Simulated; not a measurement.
# ZrH2 (quintet): PBE, BLYP, r2SCAN, B97M-V, PBE0, B3LYP over vertical spin and charge gaps, def2-QZVPP

Aim: run ZrH2 (quintet) with these functionals over vertical spin and charge gaps, and hold them against the top wave-function level at the same points.

Method: def2-QZVPP, all electrons in the functionals; program: unnamed code, Gaussian basis.

The runs, in order: PBE, BLYP, r2SCAN, B97M-V, PBE0, B3LYP, at charge 0, quintet; charge 0, triplet; charge 0, septet; charge 1, quartet; charge 1, sextet.

## (1) The geometry

The geometry is a PBE0/def2-TZVP stationary point (not a proven minimum). No spin-orbit coupling is included. Elements past krypton take def2 core potentials.

3 atoms, charge 0, spin multiplicity 5.

Atoms are counted from 1 here; the program's logs count them from 0.

Bond lengths: Zr1–H2 1.969 Å, Zr1–H3 1.969 Å. Angles: H2–Zr1–H3 180.0°.

As a file:

```xyz
3
H2Zr
Zr    0.0000    0.0000    0.0000
H     0.0000    0.0000   -1.9688
H     0.0000    0.0000    1.9688
```

No dispersion term is added; B97M-V holds VV10 nonlocal correlation. B3LYP takes the VWN-RPA correlation.

The geometry shown and the zero of energy belong to the point charge 0, quintet. The yardstick, UCCSD(T), and other wave-function levels (R restricted, U unrestricted, valence and pair active spaces) come from earlier runs.

## (2) PBE, charge 0, quintet

File in.yaml:

```yaml
crystal:
  periodic: [false, false, false]
  atoms:
    - {symbol: Zr, position_ang: [0.000000, 0.000000, 0.000000]}
    - {symbol: H, position_ang: [0.000000, 0.000000, -1.968800]}
    - {symbol: H, position_ang: [0.000000, 0.000000, 1.968800]}
basis:
  gaussian: {orbitals: "def2-QZVPP.json"}
magnetization: {spin_polarized: true, initial_magnetization: 4}
hamiltonian: {xc: {name: PBE}}
output: {orbitals: {seedname: orbitals}}
```

Command:

```bash
$ dft run in.yaml --threads 2 --pin off --events-out ev --progress --plain --max-ram 16896MiB --backend cuda --devices 0, --max-vram 18GiB
```

Output (excerpt; [...] marks lines left out):

```text
Functional definition: PBE
  name "PBE"
  cite "Perdew, Burke & Ernzerhof, Phys. Rev. Lett. 77, 3865 (1996) doi:10.1103/PhysRevLett.77.3865"
  parent pbe
[...]
502 factors; their error is unknown
[...]
mean field -1306.89919057 eV, -48.0276594055 hartree, gradient 3.0e-6 eV, S^2 6.002882; 20 other end points of the search recorded, 0 dependent functions left out
reference -1306.89924230 eV, -48.0276613063 hartree; 9, 5 occupied and 132, 136 virtual orbitals, 502 factors
Total energy: -1306.89924230 eV, -48.0276613063 hartree
```

It took 6 s on 1 × H100 (card shared with other runs) with 2 threads of AMD EPYC 7R13, shared host; peak host memory 0.83 GiB.

From the report: ⟨S²⟩ of the determinant 6.003 (pure quintet: 6.00).

## (3) PBE, charge 0, triplet

in.yaml, as its differences from that of step 2:

```diff
@@ -8,3 +8,3 @@
   gaussian: {orbitals: "def2-QZVPP.json"}
-magnetization: {spin_polarized: true, initial_magnetization: 4}
+magnetization: {spin_polarized: true, initial_magnetization: 2}
 hamiltonian: {xc: {name: PBE}}
```

Launched as before.

Output (excerpt; [...] marks lines left out):

```text
Functional definition: PBE
  name "PBE"
  cite "Perdew, Burke & Ernzerhof, Phys. Rev. Lett. 77, 3865 (1996) doi:10.1103/PhysRevLett.77.3865"
  parent pbe
[...]
502 factors; their error is unknown
[...]
mean field -1308.61141194 eV, -48.0905823800 hartree, gradient 1.3e-5 eV, S^2 2.002095; 13 other end points of the search recorded, 0 dependent functions left out
reference -1308.61146372 eV, -48.0905842830 hartree; 8, 6 occupied and 133, 135 virtual orbitals, 502 factors
Total energy: -1308.61146372 eV, -48.0905842830 hartree
```

Run time: 6.5 s. Hardware: 1 × H100 (card shared with other runs) with 2 threads of AMD EPYC 7R13, shared host; peak host memory 0.83 GiB.

From the report: ⟨S²⟩ of the determinant 2.002 (pure triplet: 2.00).

From charge 0, quintet: -165.2 kJ/mol.

## (4) PBE, charge 0, septet

in.yaml, as its differences from that of step 3:

```diff
@@ -8,3 +8,3 @@
   gaussian: {orbitals: "def2-QZVPP.json"}
-magnetization: {spin_polarized: true, initial_magnetization: 2}
+magnetization: {spin_polarized: true, initial_magnetization: 6}
 hamiltonian: {xc: {name: PBE}}
```

The command is unchanged.

Output (excerpt; [...] marks lines left out):

```text
Functional definition: PBE
  name "PBE"
  cite "Perdew, Burke & Ernzerhof, Phys. Rev. Lett. 77, 3865 (1996) doi:10.1103/PhysRevLett.77.3865"
  parent pbe
[...]
502 factors; their error is unknown
[...]
mean field -1303.18047611 eV, -47.8909991696 hartree, gradient 3.5e-5 eV, S^2 12.000706; 10 other end points of the search recorded, 0 dependent functions left out
reference -1303.18052984 eV, -47.8910011442 hartree; 10, 4 occupied and 131, 137 virtual orbitals, 502 factors
Total energy: -1303.18052984 eV, -47.8910011442 hartree
```

Wall time 9.5 s (1 × H100 (card shared with other runs) with 2 threads of AMD EPYC 7R13, shared host); peak host memory 0.84 GiB.

From the report: ⟨S²⟩ of the determinant 12.001 (pure septet: 12.00).

From charge 0, quintet: +358.8 kJ/mol.

## (5) PBE, charge 1, quartet

in.yaml, as its differences from that of step 4:

```diff
@@ -8,3 +8,4 @@
   gaussian: {orbitals: "def2-QZVPP.json"}
-magnetization: {spin_polarized: true, initial_magnetization: 6}
+total_charge: 1
+magnetization: {spin_polarized: true, initial_magnetization: 3}
 hamiltonian: {xc: {name: PBE}}
```

Same command.

Output (excerpt; [...] marks lines left out):

```text
Functional definition: PBE
  name "PBE"
  cite "Perdew, Burke & Ernzerhof, Phys. Rev. Lett. 77, 3865 (1996) doi:10.1103/PhysRevLett.77.3865"
  parent pbe
[...]
502 factors; their error is unknown
[...]
mean field -1300.14717984 eV, -47.7795275878 hartree, gradient 9.4e-6 eV, S^2 3.754872; 23 other end points of the search recorded, 0 dependent functions left out
reference -1300.14722557 eV, -47.7795292683 hartree; 8, 5 occupied and 133, 136 virtual orbitals, 502 factors
Total energy: -1300.14722557 eV, -47.7795292683 hartree
```

It took 20 s on 1 × H100 (card shared with other runs) with 2 threads of AMD EPYC 7R13, shared host; peak host memory 0.83 GiB.

From the report: ⟨S²⟩ of the determinant 3.755 (pure quartet: 3.75).

From charge 0, quintet: +651.5 kJ/mol.

## (6) PBE, charge 1, sextet

in.yaml, as its differences from that of step 5:

```diff
@@ -9,3 +9,3 @@
 total_charge: 1
-magnetization: {spin_polarized: true, initial_magnetization: 3}
+magnetization: {spin_polarized: true, initial_magnetization: 5}
 hamiltonian: {xc: {name: PBE}}
```

Same command.

Output (excerpt; [...] marks lines left out):

```text
Functional definition: PBE
  name "PBE"
  cite "Perdew, Burke & Ernzerhof, Phys. Rev. Lett. 77, 3865 (1996) doi:10.1103/PhysRevLett.77.3865"
  parent pbe
[...]
502 factors; their error is unknown
[...]
mean field -1297.19491696 eV, -47.6710339281 hartree, gradient 6.4e-6 eV, S^2 8.750738; 23 other end points of the search recorded, 0 dependent functions left out
reference -1297.19497323 eV, -47.6710359960 hartree; 9, 4 occupied and 132, 137 virtual orbitals, 502 factors
Total energy: -1297.19497323 eV, -47.6710359960 hartree
```

Wall time 7.5 s (1 × H100 (card shared with other runs) with 2 threads of AMD EPYC 7R13, shared host); peak host memory 0.83 GiB.

From the report: ⟨S²⟩ of the determinant 8.751 (pure sextet: 8.75).

From charge 0, quintet: +936.3 kJ/mol.

## (7) BLYP, charge 0, quintet

File in.yaml:

```yaml
crystal:
  periodic: [false, false, false]
  atoms:
    - {symbol: Zr, position_ang: [0.000000, 0.000000, 0.000000]}
    - {symbol: H, position_ang: [0.000000, 0.000000, -1.968800]}
    - {symbol: H, position_ang: [0.000000, 0.000000, 1.968800]}
basis:
  gaussian: {orbitals: "def2-QZVPP.json"}
magnetization: {spin_polarized: true, initial_magnetization: 4}
hamiltonian: {xc: {name: BLYP}}
```

The command is unchanged.

Output (excerpt; [...] marks lines left out):

```text
Functional definition: BLYP
  name "BLYP"
  cite "Becke, Phys. Rev. A 38, 3098 (1988) doi:10.1103/PhysRevA.38.3098"
  cite "Lee, Yang & Parr, Phys. Rev. B 37, 785 (1988) doi:10.1103/PhysRevB.37.785"
[...]
502 factors; their error is unknown
[...]
mean field -1305.88022694 eV, -47.9902131827 hartree, gradient 9.9e-6 eV, S^2 6.004353; 17 other end points of the search recorded, 0 dependent functions left out
reference -1305.88051164 eV, -47.9902236451 hartree; 9, 5 occupied and 132, 136 virtual orbitals, 502 factors
Total energy: -1305.88051164 eV, -47.9902236451 hartree
```

Wall time 6.5 s (1 × H100 (card shared with other runs) with 2 threads of AMD EPYC 7R13, shared host); peak host memory 0.84 GiB.

From the report: ⟨S²⟩ of the determinant 6.004 (pure quintet: 6.00).

## (8) BLYP, charge 0, triplet

in.yaml, as its differences from that of step 7:

```diff
@@ -8,3 +8,3 @@
   gaussian: {orbitals: "def2-QZVPP.json"}
-magnetization: {spin_polarized: true, initial_magnetization: 4}
+magnetization: {spin_polarized: true, initial_magnetization: 2}
 hamiltonian: {xc: {name: BLYP}}
```

The command is unchanged.

Output (excerpt; [...] marks lines left out):

```text
Functional definition: BLYP
  name "BLYP"
  cite "Becke, Phys. Rev. A 38, 3098 (1988) doi:10.1103/PhysRevA.38.3098"
  cite "Lee, Yang & Parr, Phys. Rev. B 37, 785 (1988) doi:10.1103/PhysRevB.37.785"
[...]
502 factors; their error is unknown
[...]
mean field -1307.76974174 eV, -48.0596515707 hartree, gradient 8.1e-6 eV, S^2 2.001503; 13 other end points of the search recorded, 0 dependent functions left out
reference -1307.77003296 eV, -48.0596622731 hartree; 8, 6 occupied and 133, 135 virtual orbitals, 502 factors
Total energy: -1307.77003296 eV, -48.0596622731 hartree
```

Run time: 5.5 s. Hardware: 1 × H100 (card shared with other runs) with 2 threads of AMD EPYC 7R13, shared host; peak host memory 0.82 GiB.

From the report: ⟨S²⟩ of the determinant 2.002 (pure triplet: 2.00).

From charge 0, quintet: -182.3 kJ/mol.

## (9) BLYP, charge 0, septet

in.yaml, as its differences from that of step 8:

```diff
@@ -8,3 +8,3 @@
   gaussian: {orbitals: "def2-QZVPP.json"}
-magnetization: {spin_polarized: true, initial_magnetization: 2}
+magnetization: {spin_polarized: true, initial_magnetization: 6}
 hamiltonian: {xc: {name: BLYP}}
```

Launched as before.

Output (excerpt; [...] marks lines left out):

```text
Functional definition: BLYP
  name "BLYP"
  cite "Becke, Phys. Rev. A 38, 3098 (1988) doi:10.1103/PhysRevA.38.3098"
  cite "Lee, Yang & Parr, Phys. Rev. B 37, 785 (1988) doi:10.1103/PhysRevB.37.785"
[...]
502 factors; their error is unknown
[...]
mean field -1301.59704398 eV, -47.8328091120 hartree, gradient 1.3e-5 eV, S^2 12.000374; 10 other end points of the search recorded, 0 dependent functions left out
reference -1301.59736710 eV, -47.8328209865 hartree; 10, 4 occupied and 131, 137 virtual orbitals, 502 factors
Total energy: -1301.59736710 eV, -47.8328209865 hartree
```

It took 12 s on 1 × H100 (card shared with other runs) with 2 threads of AMD EPYC 7R13, shared host; peak host memory 0.83 GiB.

From the report: ⟨S²⟩ of the determinant 12.000 (pure septet: 12.00).

From charge 0, quintet: +413.3 kJ/mol.

## (10) BLYP, charge 1, quartet

in.yaml, as its differences from that of step 9:

```diff
@@ -8,3 +8,4 @@
   gaussian: {orbitals: "def2-QZVPP.json"}
-magnetization: {spin_polarized: true, initial_magnetization: 6}
+total_charge: 1
+magnetization: {spin_polarized: true, initial_magnetization: 3}
 hamiltonian: {xc: {name: BLYP}}
```

The command is unchanged.

Output (excerpt; [...] marks lines left out):

```text
Functional definition: BLYP
  name "BLYP"
  cite "Becke, Phys. Rev. A 38, 3098 (1988) doi:10.1103/PhysRevA.38.3098"
  cite "Lee, Yang & Parr, Phys. Rev. B 37, 785 (1988) doi:10.1103/PhysRevB.37.785"
[...]
502 factors; their error is unknown
[...]
mean field -1299.32116222 eV, -47.7491720000 hartree, gradient 7.0e-6 eV, S^2 3.756755; 11 other end points of the search recorded, 0 dependent functions left out
reference -1299.32144408 eV, -47.7491823584 hartree; 8, 5 occupied and 133, 136 virtual orbitals, 502 factors
Total energy: -1299.32144408 eV, -47.7491823584 hartree
```

Run time: 7.5 s. Hardware: 1 × H100 (card shared with other runs) with 2 threads of AMD EPYC 7R13, shared host; peak host memory 0.82 GiB.

From the report: ⟨S²⟩ of the determinant 3.757 (pure quartet: 3.75).

From charge 0, quintet: +632.9 kJ/mol.

## (11) BLYP, charge 1, sextet

in.yaml, as its differences from that of step 10:

```diff
@@ -9,3 +9,3 @@
 total_charge: 1
-magnetization: {spin_polarized: true, initial_magnetization: 3}
+magnetization: {spin_polarized: true, initial_magnetization: 5}
 hamiltonian: {xc: {name: BLYP}}
```

Same command.

Output (excerpt; [...] marks lines left out):

```text
Functional definition: BLYP
  name "BLYP"
  cite "Becke, Phys. Rev. A 38, 3098 (1988) doi:10.1103/PhysRevA.38.3098"
  cite "Lee, Yang & Parr, Phys. Rev. B 37, 785 (1988) doi:10.1103/PhysRevB.37.785"
[...]
502 factors; their error is unknown
[...]
mean field -1295.90889000 eV, -47.6237733090 hartree, gradient 1.1e-5 eV, S^2 8.750498; 22 other end points of the search recorded, 0 dependent functions left out
reference -1295.90921053 eV, -47.6237850882 hartree; 9, 4 occupied and 132, 137 virtual orbitals, 502 factors
Total energy: -1295.90921053 eV, -47.6237850882 hartree
```

It took 6 s on 1 × H100 (card shared with other runs) with 2 threads of AMD EPYC 7R13, shared host; peak host memory 0.84 GiB.

From the report: ⟨S²⟩ of the determinant 8.750 (pure sextet: 8.75).

From charge 0, quintet: +962.1 kJ/mol.

## (12) r2SCAN, charge 0, quintet

in.yaml, as its differences from that of step 11:

```diff
@@ -8,4 +8,3 @@
   gaussian: {orbitals: "def2-QZVPP.json"}
-total_charge: 1
-magnetization: {spin_polarized: true, initial_magnetization: 5}
-hamiltonian: {xc: {name: BLYP}}
+magnetization: {spin_polarized: true, initial_magnetization: 4}
+hamiltonian: {xc: {name: r2SCAN}}
```

Launched as before.

Output (excerpt; [...] marks lines left out):

```text
Functional definition: r2SCAN
  name "r2SCAN"
  cite "Furness, Kaplan, Ning, Perdew & Sun, J. Phys. Chem. Lett. 11, 8208 (2020) doi:10.1021/acs.jpclett.0c02405"
  cite "Furness, Kaplan, Ning, Perdew & Sun, J. Phys. Chem. Lett. 11, 9248 (2020) doi:10.1021/acs.jpclett.0c03077"
  parent r2scan
[...]
502 factors; their error is unknown
[...]
mean field -1307.41676983 eV, -48.0466800922 hartree, gradient 2.8e-6 eV, S^2 6.008315; 20 other end points of the search recorded, 0 dependent functions left out
reference -1307.41679580 eV, -48.0466810466 hartree; 9, 5 occupied and 132, 136 virtual orbitals, 502 factors
Total energy: -1307.41679580 eV, -48.0466810466 hartree
```

Wall time 9.5 s (1 × H100 (card shared with other runs) with 2 threads of AMD EPYC 7R13, shared host); peak host memory 0.86 GiB.

From the report: ⟨S²⟩ of the determinant 6.008 (pure quintet: 6.00).

## (13) r2SCAN, charge 0, triplet

in.yaml, as its differences from that of step 12:

```diff
@@ -8,3 +8,3 @@
   gaussian: {orbitals: "def2-QZVPP.json"}
-magnetization: {spin_polarized: true, initial_magnetization: 4}
+magnetization: {spin_polarized: true, initial_magnetization: 2}
 hamiltonian: {xc: {name: r2SCAN}}
```

Same command.

Output (excerpt; [...] marks lines left out):

```text
Functional definition: r2SCAN
  name "r2SCAN"
  cite "Furness, Kaplan, Ning, Perdew & Sun, J. Phys. Chem. Lett. 11, 8208 (2020) doi:10.1021/acs.jpclett.0c02405"
  cite "Furness, Kaplan, Ning, Perdew & Sun, J. Phys. Chem. Lett. 11, 9248 (2020) doi:10.1021/acs.jpclett.0c03077"
  parent r2scan
[...]
502 factors; their error is unknown
[...]
mean field -1309.20927182 eV, -48.1125533255 hartree, gradient 1.6e-5 eV, S^2 2.003516; 19 other end points of the search recorded, 0 dependent functions left out
reference -1309.20929682 eV, -48.1125542444 hartree; 8, 6 occupied and 133, 135 virtual orbitals, 502 factors
Total energy: -1309.20929682 eV, -48.1125542444 hartree
```

It took 25 s on 1 × H100 (card shared with other runs) with 2 threads of AMD EPYC 7R13, shared host; peak host memory 0.87 GiB.

From the report: ⟨S²⟩ of the determinant 2.004 (pure triplet: 2.00).

From charge 0, quintet: -173.0 kJ/mol.

## (14) r2SCAN, charge 0, septet

in.yaml, as its differences from that of step 13:

```diff
@@ -8,3 +8,3 @@
   gaussian: {orbitals: "def2-QZVPP.json"}
-magnetization: {spin_polarized: true, initial_magnetization: 2}
+magnetization: {spin_polarized: true, initial_magnetization: 6}
 hamiltonian: {xc: {name: r2SCAN}}
```

Launched as before.

Output (excerpt; [...] marks lines left out):

```text
Functional definition: r2SCAN
  name "r2SCAN"
  cite "Furness, Kaplan, Ning, Perdew & Sun, J. Phys. Chem. Lett. 11, 8208 (2020) doi:10.1021/acs.jpclett.0c02405"
  cite "Furness, Kaplan, Ning, Perdew & Sun, J. Phys. Chem. Lett. 11, 9248 (2020) doi:10.1021/acs.jpclett.0c03077"
  parent r2scan
[...]
502 factors; their error is unknown
[...]
mean field -1303.77079603 eV, -47.9126930266 hartree, gradient 3.5e-6 eV, S^2 12.001872; 12 other end points of the search recorded, 0 dependent functions left out
reference -1303.77082143 eV, -47.9126939599 hartree; 10, 4 occupied and 131, 137 virtual orbitals, 502 factors
Total energy: -1303.77082143 eV, -47.9126939599 hartree
```

It took 4.8 s on 1 × H100 (card shared with other runs) with 2 threads of AMD EPYC 7R13, shared host; peak host memory 0.87 GiB.

From the report: ⟨S²⟩ of the determinant 12.002 (pure septet: 12.00).

From charge 0, quintet: +351.8 kJ/mol.

## (15) r2SCAN, charge 1, quartet

in.yaml, as its differences from that of step 14:

```diff
@@ -8,3 +8,4 @@
   gaussian: {orbitals: "def2-QZVPP.json"}
-magnetization: {spin_polarized: true, initial_magnetization: 6}
+total_charge: 1
+magnetization: {spin_polarized: true, initial_magnetization: 3}
 hamiltonian: {xc: {name: r2SCAN}}
```

Launched as before.

Output (excerpt; [...] marks lines left out):

```text
Functional definition: r2SCAN
  name "r2SCAN"
  cite "Furness, Kaplan, Ning, Perdew & Sun, J. Phys. Chem. Lett. 11, 8208 (2020) doi:10.1021/acs.jpclett.0c02405"
  cite "Furness, Kaplan, Ning, Perdew & Sun, J. Phys. Chem. Lett. 11, 9248 (2020) doi:10.1021/acs.jpclett.0c03077"
  parent r2scan
[...]
502 factors; their error is unknown
[...]
mean field -1300.69534135 eV, -47.7996721518 hartree, gradient 9.5e-6 eV, S^2 3.763787; 7 other end points of the search recorded, 0 dependent functions left out
reference -1300.69536002 eV, -47.7996728377 hartree; 8, 5 occupied and 133, 136 virtual orbitals, 502 factors
Total energy: -1300.69536002 eV, -47.7996728377 hartree
```

It took 18 s on 1 × H100 (card shared with other runs) with 2 threads of AMD EPYC 7R13, shared host; peak host memory 0.87 GiB.

From the report: ⟨S²⟩ of the determinant 3.764 (pure quartet: 3.75).

From charge 0, quintet: +648.5 kJ/mol.

## (16) r2SCAN, charge 1, sextet

in.yaml, as its differences from that of step 15:

```diff
@@ -9,3 +9,3 @@
 total_charge: 1
-magnetization: {spin_polarized: true, initial_magnetization: 3}
+magnetization: {spin_polarized: true, initial_magnetization: 5}
 hamiltonian: {xc: {name: r2SCAN}}
```

The command is unchanged.

Output (excerpt; [...] marks lines left out):

```text
Functional definition: r2SCAN
  name "r2SCAN"
  cite "Furness, Kaplan, Ning, Perdew & Sun, J. Phys. Chem. Lett. 11, 8208 (2020) doi:10.1021/acs.jpclett.0c02405"
  cite "Furness, Kaplan, Ning, Perdew & Sun, J. Phys. Chem. Lett. 11, 9248 (2020) doi:10.1021/acs.jpclett.0c03077"
  parent r2scan
[...]
502 factors; their error is unknown
[...]
mean field -1297.82254124 eV, -47.6940986949 hartree, gradient 3.4e-6 eV, S^2 8.751803; 21 other end points of the search recorded, 0 dependent functions left out
reference -1297.82256279 eV, -47.6940994869 hartree; 9, 4 occupied and 132, 137 virtual orbitals, 502 factors
Total energy: -1297.82256279 eV, -47.6940994869 hartree
```

Wall time 16 s (1 × H100 (card shared with other runs) with 2 threads of AMD EPYC 7R13, shared host); peak host memory 0.87 GiB.

From the report: ⟨S²⟩ of the determinant 8.752 (pure sextet: 8.75).

From charge 0, quintet: +925.7 kJ/mol.

## (17) B97M-V, charge 0, quintet

in.yaml, as its differences from that of step 16:

```diff
@@ -8,4 +8,3 @@
   gaussian: {orbitals: "def2-QZVPP.json"}
-total_charge: 1
-magnetization: {spin_polarized: true, initial_magnetization: 5}
-hamiltonian: {xc: {name: r2SCAN}}
+magnetization: {spin_polarized: true, initial_magnetization: 4}
+hamiltonian: {xc: {name: B97M-V}}
```

Same command.

Output (excerpt; [...] marks lines left out):

```text
Functional definition: B97M-V
  name "B97M-V"
  cite "Mardirossian & Head-Gordon, J. Chem. Phys. 142, 074111 (2015) doi:10.1063/1.4907719"
  cite "Becke, J. Chem. Phys. 107, 8554 (1997) doi:10.1063/1.475007"
  cite "Vydrov & Van Voorhis, J. Chem. Phys. 133, 244103 (2010) doi:10.1063/1.3521275"
  # Of w^i u^j: cxij and so on, Table III.
[...]
  gx(w, u) = cx00 + cx01*u + cx02*u^2 + (cx10 + cx11*u)*w
[...]
  gos(w, u) = cos00 + cos01*u + cos03*u^3 + cos10*w + cos32*w^3*u^2
[...]
      + integral(e_c_pw_mod_opposite_spin*gos(b97_w_opposite, b97_u_opposite)) + vv10(b, c)
502 factors; their error is unknown
[...]
mean field -1307.09239514 eV, -48.0347595422 hartree, gradient 1.4e-6 eV, S^2 6.003344; 18 other end points of the search recorded, 0 dependent functions left out
reference -1307.09247161 eV, -48.0347623526 hartree; 9, 5 occupied and 132, 136 virtual orbitals, 502 factors
Total energy: -1307.09247161 eV, -48.0347623526 hartree
```

Run time: 16 s. Hardware: 1 × H100 (card shared with other runs) with 2 threads of AMD EPYC 7R13, shared host; peak host memory 0.97 GiB.

From the report: ⟨S²⟩ of the determinant 6.003 (pure quintet: 6.00).

## (18) B97M-V, charge 0, triplet

in.yaml, as its differences from that of step 17:

```diff
@@ -8,3 +8,3 @@
   gaussian: {orbitals: "def2-QZVPP.json"}
-magnetization: {spin_polarized: true, initial_magnetization: 4}
+magnetization: {spin_polarized: true, initial_magnetization: 2}
 hamiltonian: {xc: {name: B97M-V}}
```

The command is unchanged.

Output (excerpt; [...] marks lines left out):

```text
Functional definition: B97M-V
  name "B97M-V"
  cite "Mardirossian & Head-Gordon, J. Chem. Phys. 142, 074111 (2015) doi:10.1063/1.4907719"
  cite "Becke, J. Chem. Phys. 107, 8554 (1997) doi:10.1063/1.475007"
  cite "Vydrov & Van Voorhis, J. Chem. Phys. 133, 244103 (2010) doi:10.1063/1.3521275"
  # Of w^i u^j: cxij and so on, Table III.
[...]
  gx(w, u) = cx00 + cx01*u + cx02*u^2 + (cx10 + cx11*u)*w
[...]
  gos(w, u) = cos00 + cos01*u + cos03*u^3 + cos10*w + cos32*w^3*u^2
[...]
      + integral(e_c_pw_mod_opposite_spin*gos(b97_w_opposite, b97_u_opposite)) + vv10(b, c)
502 factors; their error is unknown
[...]
mean field -1309.40601499 eV, -48.1197835035 hartree, gradient 6.1e-6 eV, S^2 2.004167; 15 other end points of the search recorded, 0 dependent functions left out
reference -1309.40609131 eV, -48.1197863083 hartree; 8, 6 occupied and 133, 135 virtual orbitals, 502 factors
Total energy: -1309.40609131 eV, -48.1197863083 hartree
```

It took 18 s on 1 × H100 (card shared with other runs) with 2 threads of AMD EPYC 7R13, shared host; peak host memory 0.96 GiB.

From the report: ⟨S²⟩ of the determinant 2.004 (pure triplet: 2.00).

From charge 0, quintet: -223.2 kJ/mol.

[end of part 1 of 2]
